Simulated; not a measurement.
The system is MgSi.

```
Si Mg
1.0
     2.90839    0.00000    0.00000
     0.00000    2.90839    0.00000
     0.00000    0.00000    4.10343
Si Mg
1 1
Direct
  0.50000 0.50000 0.50000
  0.00000 0.00000 0.00000
```

The cell comes from a database or a generator and needn't be the stable form of this composition.

- Program: an electronic-structure code
- Task: relaxation of cell and atoms
- Functional: HSE03
- Potentials or basis: built-in PAW
- Cutoff: 420 eV (not typed: the program's choice for these potentials)
- k mesh: 5 × 5 × 4
- Occupations: fermi-dirac, width 0.05 eV
- Spin: no spin polarisation

At the start: volume 17.35 Å³/atom.

Task: How do energy, volume and symmetry change on relaxing?

Result: It ends after 4 steps and the volume is 17.20 Å³/atom (-0.9 %); space group P4/mmm (No. 123, to 0.05 Å).

The path:
```
step  energy change (eV)  largest force (eV/Å)  volume (Å³)
   1              0.0000                0.0000        34.71
   2             -0.0310                0.0000        34.43
   3             -0.0312                0.0000        34.40
   4             -0.0313                0.0000        34.40
```

Final structure:
```
Si Mg
1.0
     2.83840    0.00000    0.00000
     0.00000    2.83840    0.00000
     0.00000    0.00000    4.26934
Si Mg
1 1
Direct
  0.50000 0.50000 0.50000
  0.00000 0.00000 0.00000
```

Caveat: the k mesh is coarse (spacing up to 0.43 Å⁻¹), so the values aren't converged, least of all with exact exchange; the plane-wave basis is chosen anew once the cell has moved, so the energies of steps on either side of that aren't comparable; the PAW data sets come from PBE, with cores solved anew for the run's functional, which leaves a small shift of forces and pressure.

Time and hardware: the HSE03 cell relaxation behind this (2 atoms in its input) needed 26 s (wall time) on one NVIDIA H100 GPU, with 2 threads of AMD EPYC 7R13 (Zen 3). The host was shared, so the time is rough. The program was a development build.
